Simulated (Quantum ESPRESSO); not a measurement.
RuRh under changes of volume

One of the cells (13.663 Å³/atom); the others are scaled copies at fixed shape and fractional positions:

```xyz
2
Lattice="2.7094 0.0000 0.0000 -1.3547 2.3464 0.0000 0.0000 0.0000 4.2984" Properties=species:S:1:pos:R:3 pbc="T T T"
Rh    1.3547    0.7821    0.0000
Ru    0.0000    0.0000    2.1492
```

The cell comes from a database or a generator and needn't be the stable form of this composition.

* Program: Quantum ESPRESSO 7.5
* Functional: LDA
* Potentials or basis: GBRV 1.5 LDA
* Cutoff: 612 eV
* Density cutoff: 4898 eV
* k mesh: 11 × 11 × 6
* Occupations: fermi-dirac, width 0.05 eV
* Spin: no spin polarisation

| volume (Å³/atom) | energy over the lowest point (meV/atom) | pressure (GPa) |
| --- | --- | --- |
| 12.843 | 9.11 | 9.3 |
| 13.117 | 0.00 | 1.5 |
| 13.390 | 3.41 | -5.4 |
| 13.663 | 17.88 | -11.5 |
| 13.937 | 42.16 | -16.9 |
| 14.210 | 75.06 | -21.6 |
| 14.483 | ? | ? |

**Question.** What does the run at 14.483 Å³/atom give?

**Answer.** Energy over the lowest point 115.53 meV/atom; pressure -25.8 GPa.

Worked out: A Birch-Murnaghan fit of order 3 (a polynomial in V^(-2/3)) to the other rows has its minimum at 13.17 Å³/atom with B0 = V·E''(V) = 344 GPa and B' = 4.9 at fixed shape and positions, which overstates the stiffness. It gives 115.57 meV/atom at 14.483 Å³/atom, against the run's 115.53, and -dE/dV = -25.8 GPa, against -25.8.

Energies are extrapolated to zero smearing.

Cost: 7 timed runs behind this (LDA single point; inputs of 2 atoms) took 17 to 18 s of wall time each (median 17 s), on 2 MPI ranks of Arm Neoverse V1. Launch command: `OMP_NUM_THREADS=1 mpirun -n 2 pw.x -nk 2 -in pw.in > pw.out`. The hosts were shared with other jobs, which can slow a run.
